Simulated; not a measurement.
# GaPNH+ (quartet): inputs that go wrong

3 inputs are run for GaPNH+ (quartet) as typed; the log has to tell whether the result can be used and what must change.

Method: the settings change from run to run; program: unnamed code, Gaussian basis.

29 further runs of the same task are left out: 7 for a known fault of the program, 10 that didn't finish, 12 set aside as unsound or not needed.

### Step 1. The geometry

The geometry is a PBE0/def2-TZVP stationary point (not a proven minimum) of the parent state, kept for this charge and spin. No spin-orbit coupling is included. The filled d shell of Ga may be among the frozen orbitals whatever the setting's name suggests; the logs give the count.

4 atoms, charge 1, spin multiplicity 4.

Atoms are counted from 1 here; the program's logs count them from 0.

Bond lengths: Ga1–N2 1.821 Å, Ga1–H4 1.580 Å, N2–P3 1.530 Å. Angles: N2–Ga1–H4 120.1°, Ga1–N2–P3 169.0°.

### Step 2. Try 1

File in.yaml:

```yaml
crystal:
  periodic: [false, false, false]
  atoms:
    - {symbol: Ga, position_ang: [0.000001, -0.379916, 1.053510]}
    - {symbol: N, position_ang: [-0.000047, -0.190704, -0.757137]}
    - {symbol: P, position_ang: [0.000010, -0.326191, -2.280879]}
    - {symbol: H, position_ang: [0.000037, 0.896811, 1.984506]}
basis:
  gaussian: {orbitals: cc-pVDZ}
total_charge: 1
magnetization: {spin_polarized: false, initial_magnetization: 3}
correlation: {method: mp2, frozen_orbitals: {Ga: 20}}
```

Run with:

```console
$ dft run in.yaml --threads 1 --pin off --events-out ev --progress --plain --max-ram 2393MiB
```

Standard output:

```text
Functional definition: HF
  name "HF"
  cite "Fock, Z. Phys. 61, 126 (1930) doi:10.1007/BF01340294"
  parent pbe
  exchange = exact_x
  correlation = 0
Error: "frozen_orbitals" has no count for N
```

Run time: 0.03 s. Hardware: 1 thread of Arm Neoverse V2, shared host.

Diagnosis: The run was refused. The frozen-orbital counts are incomplete or too large. Fix: leave frozen_orbitals out, or give each element a count that its core has.

### Step 3. Try 2

File in.yaml:

```yaml
crystal:
  periodic: [false, false, false]
  atoms:
    - {symbol: Ga, position_ang: [0.000001, -0.379916, 1.053510]}
    - {symbol: N, position_ang: [-0.000047, -0.190704, -0.757137]}
    - {symbol: P, position_ang: [0.000010, -0.326191, -2.280879]}
    - {symbol: H, position_ang: [0.000037, 0.896811, 1.984506]}
basis:
  gaussian: {orbitals: cc-pVDZ}
total_charge: 1
magnetization: {spin_polarized: false, initial_magnetization: 3}
correlation: {active_space: {window: {electrons: 5, orbitals: 5}, places: [1, 2]}}
```

Launched as before.

Standard output:

```text
Error: invalid value for `correlation.active_space`: name one of window, places and ras
```

Run time: 0.03 s. Hardware: 1 thread of Arm Neoverse V2, shared host.

What is wrong: The run was refused. The active space is defined twice. Fix: keep one definition.

### Step 4. Try 3

File in.yaml:

```yaml
crystal:
  periodic: [false, false, false]
  atoms:
    - {symbol: Ga, position_ang: [0.000001, -0.379916, 1.053510]}
    - {symbol: N, position_ang: [-0.000047, -0.190704, -0.757137]}
    - {symbol: P, position_ang: [0.000010, -0.326191, -2.280879]}
    - {symbol: H, position_ang: [0.000037, 0.896811, 1.984506]}
basis:
  gaussian: {orbitals: cc-pVDZ}
total_charge: 1
magnetization: {spin_polarized: true, initial_magnetization: 4}
correlation: {method: mp2, electrons: outside_noble_gas}
```

Launched as before.

Standard output:

```text
Error: a molecule whose nuclei and cores have a total charge of 54 cannot have a net charge of 1 together with 4 unpaired electrons
```

Wall time 0.03 s (1 thread of Arm Neoverse V2, shared host).

**Diagnosis.** The run was refused. The number of unpaired electrons doesn't fit the electron count. Cure: make charge and initial_magnetization agree.

### Step 5. Summary

```tsv
try	level	ended	cause	time
1	MP2 on ROHF/cc-pVDZ	refused	the frozen-orbital counts are incomplete or too large	0.03 s
2	CASSCF(5,5)/cc-pVDZ	refused	the active space is defined twice	0.03 s
3	MP2 on UHF/cc-pVDZ	refused	the number of unpaired electrons doesn't fit the electron count	0.03 s
```

3 refused.
